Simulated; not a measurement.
# B₂FGaH₄: one molecule under many settings

Aim: run B₂FGaH₄ under a spread of inputs, and see what each costs and gives.

The runs use an electronic-structure code, Gaussian basis; the settings change from run to run.

## (1) The geometry

An earlier PBE0-D4 in a triple-zeta def2 set relaxation fixed the geometry.

8 atoms, charge 0, spin multiplicity 1.

Atoms are counted from 1 here; the program's logs count them from 0.

Bond lengths: B1–Ga2 2.087 Å, B1–H5 1.197 Å, B1–H6 1.197 Å, Ga2–B3 2.087 Å, Ga2–F4 1.782 Å, B3–H7 1.197 Å, B3–H8 1.197 Å. Angles: Ga2–B1–H5 121.7°, Ga2–B1–H6 121.7°, H5–B1–H6 116.5°, B1–Ga2–B3 138.5°, B1–Ga2–F4 110.8°, B3–Ga2–F4 110.8°, Ga2–B3–H7 121.7°, Ga2–B3–H8 121.7°, H7–B3–H8 116.5°.

## (2) PBE/def2-TZVP

Options: density fitting with cc-pVTZ-jkfit.

Input file in.yaml:

```yaml
crystal:
  periodic: [false, false, false]
  atoms:
    - {symbol: B, position_ang: [-0.821621, 1.747362, 0.340292]}
    - {symbol: Ga, position_ang: [-0.259829, -0.146221, -0.332424]}
    - {symbol: B, position_ang: [1.202353, -1.578241, 0.074033]}
    - {symbol: F, position_ang: [-1.344932, -0.702604, -1.631917]}
    - {symbol: H, position_ang: [-0.377728, 2.746054, -0.147439]}
    - {symbol: H, position_ang: [-1.596733, 1.890930, 1.240862]}
    - {symbol: H, position_ang: [2.256556, -1.580123, -0.492505]}
    - {symbol: H, position_ang: [1.034033, -2.434256, 0.893399]}
basis:
  gaussian: {orbitals: def2-TZVP, fitting: {mean_field: cc-pVTZ-jkfit}}
hamiltonian: {xc: {name: PBE}}
output: {forces: true}
```

On the command line:

```console
$ dft run in.yaml --threads 2 --pin off --events-out ev --progress --plain --max-ram 4352MiB
```

Standard output:

```text
Functional definition: PBE
  name "PBE"
  cite "Perdew, Burke & Ernzerhof, Phys. Rev. Lett. 77, 3865 (1996) doi:10.1103/PhysRevLett.77.3865"
  parent pbe
  parameter kappa = 0.804
  parameter beta = 0.06672455060314922
  exchange = pbe_x(kappa = kappa, mu = beta*pi^2/3)
  correlation = pbe_c(beta = beta)
564 factors; integrals over basis functions are off by at most 8.4e-1 eV
mean field evaluation 1: about -56493.3837 eV, gradient 6.1e1 eV
mean field evaluation 2: about -56451.2859 eV, gradient 1.7e2 eV
mean field evaluation 4: about -56499.7566 eV, gradient 1.2e1 eV
mean field evaluation 8: about -56499.9038 eV, gradient 2.3e-1 eV
mean field -56499.90387650 eV, -2076.3331704512 hartree, gradient 5.4e-5 eV, S^2 0.000000; 0 other end points of the search recorded, 0 dependent functions left out
the calculation of the forces begins
reference -56499.90392628 eV, -2076.3331722803 hartree; 27, 27 occupied and 138, 138 virtual orbitals, 564 factors
Total energy: -56499.90392628 eV, -2076.3331722803 hartree
Atom 0 at    -0.821621     1.747362     0.340292 Å, force     0.003443    -0.090867    -0.051493 eV/Å
Atom 1 at    -0.259829    -0.146221    -0.332424 Å, force     0.314214     0.161025     0.376011 eV/Å
Atom 2 at     1.202353    -1.578241     0.074033 Å, force    -0.082486     0.050413    -0.040260 eV/Å
Atom 3 at    -1.344932    -0.702604    -1.631917 Å, force    -0.318944    -0.163534    -0.381717 eV/Å
Atom 4 at    -0.377728     2.746054    -0.147439 Å, force     0.066524     0.119024    -0.059915 eV/Å
Atom 5 at    -1.596733     1.890930     1.240862 Å, force    -0.089699     0.009346     0.117190 eV/Å
Atom 6 at     2.256556    -1.580123    -0.492505 Å, force     0.131637     0.011719    -0.068338 eV/Å
Atom 7 at     1.034033    -2.434256     0.893399 Å, force    -0.024689    -0.097126     0.108521 eV/Å
Dipole moment:     0.306701     0.157254     0.367249 e Å
```

It took 2.4 s on 2 threads of Intel Xeon at 2.70GHz, shared host.

Largest force 0.524 eV/Å, dipole 2.42 D.

## (3) HSE06/def2-TZVPP

Set apart from the defaults: atoms shaken by 0.15 Å.

Input file in.yaml:

```yaml
crystal:
  periodic: [false, false, false]
  atoms:
    - {symbol: B, position_ang: [-0.867732, 1.835646, 0.601584]}
    - {symbol: Ga, position_ang: [-0.114890, -0.088776, -0.423554]}
    - {symbol: B, position_ang: [1.166708, -1.494570, 0.388263]}
    - {symbol: F, position_ang: [-1.148403, -0.817858, -1.645096]}
    - {symbol: H, position_ang: [-0.419100, 2.968786, -0.050991]}
    - {symbol: H, position_ang: [-1.645132, 2.149051, 1.273166]}
    - {symbol: H, position_ang: [2.130329, -1.508591, -0.524890]}
    - {symbol: H, position_ang: [1.145506, -2.342773, 1.009256]}
basis:
  gaussian: {orbitals: def2-TZVPP}
hamiltonian: {xc: {name: HSE06}}
```

Same command.

Standard output, cut to the lines that bear on the results:

```text
Functional definition: HSE06
  name "HSE06"
  cite "Heyd, Scuseria & Ernzerhof, J. Chem. Phys. 118, 8207 (2003) doi:10.1063/1.1564060"
  cite "Krukau, Vydrov, Izmaylov & Scuseria, J. Chem. Phys. 125, 224106 (2006) doi:10.1063/1.2404663"
  cite "Heyd & Scuseria, J. Chem. Phys. 120, 7274 (2004) doi:10.1063/1.1668634"
  cite "Ernzerhof & Perdew, J. Chem. Phys. 109, 3313 (1998) doi:10.1063/1.476928"
  cite "Perdew, Burke & Ernzerhof, Phys. Rev. Lett. 77, 3865 (1996) doi:10.1103/PhysRevLett.77.3865"
  parent pbe
[...]
  # The whole range is PBE's own exchange, as in plane waves. The composition of these papers is wPBEh.
[...]
1143 factors; their error is unknown
103 factors; integrals over basis functions are off by at most 6.4e-7 eV
[...]
mean field -56499.41726334 eV, -2076.3152877473 hartree, gradient 1.5e-5 eV, S^2 0.000000; 0 other end points of the search recorded, 0 dependent functions left out
reference -56499.41731333 eV, -2076.3152895845 hartree; 27, 27 occupied and 170, 170 virtual orbitals, 1143 factors
Total energy: -56499.41731333 eV, -2076.3152895845 hartree
```

It took 5.5 s on 2 threads of Intel Xeon at 2.70GHz, shared host.

## (4) MP2/cc-pVTZ-DK

This run has multiplicity 3, atoms shaken by 0.08 Å, a grid of angular degree 11, finite nuclei.

Input file in.yaml:

```yaml
crystal:
  periodic: [false, false, false]
  atoms:
    - {symbol: B, position_ang: [-0.781496, 1.815473, 0.400477]}
    - {symbol: Ga, position_ang: [-0.161083, -0.150495, -0.237926]}
    - {symbol: B, position_ang: [1.200640, -1.613804, -0.068447]}
    - {symbol: F, position_ang: [-1.378804, -0.725073, -1.571866]}
    - {symbol: H, position_ang: [-0.431499, 2.800662, -0.180519]}
    - {symbol: H, position_ang: [-1.608783, 2.045784, 1.267791]}
    - {symbol: H, position_ang: [2.301116, -1.587462, -0.461037]}
    - {symbol: H, position_ang: [0.980765, -2.315064, 1.074831]}
basis:
  gaussian: {orbitals: cc-pVTZ-DK, final_grid: {core_spheres: 5, valence_spheres: 4, degree: 11}, nuclear_model: gaussian}
magnetization: {spin_polarized: true, initial_magnetization: 2}
hamiltonian: {xc: {name: HF}}
correlation: {method: mp2}
output: {forces: true}
```

Launched as before.

Standard output, cut to the lines that bear on the results:

```text
Functional definition: HF
  name "HF"
  cite "Fock, Z. Phys. 61, 126 (1930) doi:10.1007/BF01340294"
  parent pbe
[...]
1128 factors; integrals over basis functions are off by at most 7.7e-4 eV
[...]
mean field -56962.65835957 eV, -2093.3390840376 hartree, gradient 8.5e-6 eV, S^2 2.036619; 4 other end points of the search recorded, 0 dependent functions left out
12 core orbitals not correlated: weight in the atoms' cores, before any rotation towards them, 1.000 or more for the frozen orbitals, at most 0.000 for the correlated occupied ones
reference -56962.65835957 eV, -2093.3390840376 hartree; 16, 14 occupied and 161, 163 virtual orbitals, 1128 factors
second order -16.30169624 eV of doubles, -0.00000000 eV of singles
[...]
Total energy: -56978.96005581 eV, -2093.9381603247 hartree
Relativity: scalar
Atom 0 at    -0.781496     1.815473     0.400477 Å, force    -0.563884     0.318656     0.238253 eV/Å
Atom 1 at    -0.161083    -0.150495    -0.237926 Å, force    -2.652329     0.482485    -1.517043 eV/Å
Atom 2 at     1.200640    -1.613804    -0.068447 Å, force     1.103157    -2.906261     2.607809 eV/Å
Atom 3 at    -1.378804    -0.725073    -1.571866 Å, force     1.498364     0.837871     1.718412 eV/Å
Atom 4 at    -0.431499     2.800662    -0.180519 Å, force     0.298018    -0.447512    -0.083778 eV/Å
Atom 5 at    -1.608783     2.045784     1.267791 Å, force     0.612236    -0.656327    -0.374109 eV/Å
Atom 6 at     2.301116    -1.587462    -0.461037 Å, force     0.207306     0.627020    -0.649312 eV/Å
Atom 7 at     0.980765    -2.315064     1.074831 Å, force    -0.502867     1.744068    -1.940232 eV/Å
Dipole moment:     0.081492     0.688034     0.494023 e Å
```

Run time: 41 s. Hardware: 2 threads of Intel Xeon at 2.70GHz, shared host; peak memory 0.86 GiB.

Largest force 4.058 eV/Å, dipole 4.09 D, ⟨S²⟩ 2.037.

## (5) PBEsol/aug-cc-pVTZ

Options: charge +1, multiplicity 2, atoms shaken by 0.03 Å, a point charge of 1.00 e beside it, D3(BJ) dispersion.

Input file in.yaml:

```yaml
crystal:
  periodic: [false, false, false]
  atoms:
    - {symbol: B, position_ang: [-0.844993, 1.787403, 0.284205]}
    - {symbol: Ga, position_ang: [-0.274011, -0.162629, -0.343750]}
    - {symbol: B, position_ang: [1.152697, -1.614996, 0.115520]}
    - {symbol: F, position_ang: [-1.326391, -0.675821, -1.631408]}
    - {symbol: H, position_ang: [-0.385271, 2.741943, -0.194565]}
    - {symbol: H, position_ang: [-1.587895, 1.938187, 1.265783]}
    - {symbol: H, position_ang: [2.285042, -1.566632, -0.521800]}
    - {symbol: H, position_ang: [1.024967, -2.443767, 0.893887]}
basis:
  gaussian: {orbitals: aug-cc-pVTZ, point_charges: [{charge: 1.00, position_ang: [5.250, -0.480, -0.980]}]}
total_charge: 1
magnetization: {spin_polarized: true, initial_magnetization: 1}
hamiltonian: {xc: {name: PBEsol}, dispersion: d3bj}
output: {forces: true}
```

Same command.

Standard output, cut to the lines that bear on the results:

```text
Functional definition: PBEsol
  name "PBEsol"
  cite "Perdew et al., Phys. Rev. Lett. 100, 136406 (2008) doi:10.1103/PhysRevLett.100.136406"
  cite "Perdew, Burke & Ernzerhof, Phys. Rev. Lett. 77, 3865 (1996) doi:10.1103/PhysRevLett.77.3865"
  parent pbesol
[...]
1369 factors; their error is unknown
[...]
mean field -56433.94652902 eV, -2073.9092826386 hartree, gradient 7.4e-6 eV, S^2 0.753648; 0 other end points of the search recorded, 0 dependent functions left out
[...]
reference -56433.94658269 eV, -2073.9092846109 hartree; 27, 26 occupied and 262, 263 virtual orbitals, 1369 factors
Total energy: -56433.99560514 eV, -2073.9110861529 hartree
Atom 0 at    -0.844993     1.787403     0.284205 Å, force    -0.953051     0.756102     1.757195 eV/Å
Atom 1 at    -0.274011    -0.162629    -0.343750 Å, force    -0.723414    -0.285559    -0.440001 eV/Å
Atom 2 at     1.152697    -1.614996     0.115520 Å, force     2.484230     0.542232    -1.430958 eV/Å
Atom 3 at    -1.326391    -0.675821    -1.631408 Å, force     0.126311     0.107513     0.126349 eV/Å
Atom 4 at    -0.385271     2.741943    -0.194565 Å, force     0.722391     0.427925    -1.019121 eV/Å
Atom 5 at    -1.587895     1.938187     1.265783 Å, force     0.228077    -0.866525    -0.558532 eV/Å
Atom 6 at     2.285042    -1.566632    -0.521800 Å, force    -1.587216     0.264949     0.566229 eV/Å
Atom 7 at     1.024967    -2.443767     0.893887 Å, force    -0.684982    -0.933863     1.087118 eV/Å
Dipole moment:     0.157947     0.450342     0.725987 e Å
```

Wall time 14 s (2 threads of Intel Xeon at 2.70GHz, shared host); peak memory 0.49 GiB.

Largest force 2.918 eV/Å, ⟨S²⟩ 0.754.

## (6) PBE/def2-SVP

This run has atoms shaken by 0.15 Å, density fitting with cc-pVTZ-jkfit, a grid of angular degree 47, high accuracy.

Input file in.yaml:

```yaml
crystal:
  periodic: [false, false, false]
  atoms:
    - {symbol: B, position_ang: [-1.083387, 1.916272, 0.322578]}
    - {symbol: Ga, position_ang: [-0.349316, 0.087648, -0.335251]}
    - {symbol: B, position_ang: [1.196027, -1.735746, -0.015319]}
    - {symbol: F, position_ang: [-1.378198, -0.663731, -1.477274]}
    - {symbol: H, position_ang: [-0.470867, 2.630862, 0.087933]}
    - {symbol: H, position_ang: [-1.609567, 1.939994, 1.330596]}
    - {symbol: H, position_ang: [2.150876, -1.919082, -0.702297]}
    - {symbol: H, position_ang: [0.825881, -2.438850, 0.949374]}
basis:
  gaussian: {orbitals: def2-SVP, fitting: {mean_field: cc-pVTZ-jkfit}, final_grid: {core_spheres: 20, valence_spheres: 16, degree: 47}}
hamiltonian: {xc: {name: PBE}}
accuracy: high
```

Launched as before.

Standard output:

```text
Functional definition: PBE
  name "PBE"
  cite "Perdew, Burke & Ernzerhof, Phys. Rev. Lett. 77, 3865 (1996) doi:10.1103/PhysRevLett.77.3865"
  parent pbe
  parameter kappa = 0.804
  parameter beta = 0.06672455060314922
  exchange = pbe_x(kappa = kappa, mu = beta*pi^2/3)
  correlation = pbe_c(beta = beta)
564 factors; integrals over basis functions are off by at most 1.1e-1 eV
mean field evaluation 1: about -56480.2227 eV, gradient 5.3e1 eV
mean field evaluation 2: about -56448.2074 eV, gradient 1.5e2 eV
mean field evaluation 4: about -56486.0696 eV, gradient 9.5e0 eV
mean field evaluation 8: about -56486.1839 eV, gradient 8.6e-2 eV
mean field evaluation 16: about -56486.1861 eV, gradient 6.6e-6 eV
mean field -56486.18612770 eV, -2075.8290524810 hartree, gradient 8.5e-8 eV, S^2 0.000000; 0 other end points of the search recorded, 0 dependent functions left out
reference -56486.18613183 eV, -2075.8290526325 hartree; 27, 27 occupied and 67, 67 virtual orbitals, 564 factors
Total energy: -56486.18613183 eV, -2075.8290526325 hartree
```

Run time: 2.4 s. Hardware: 2 threads of Intel Xeon at 2.70GHz, shared host.

[end of part 1 of 2]
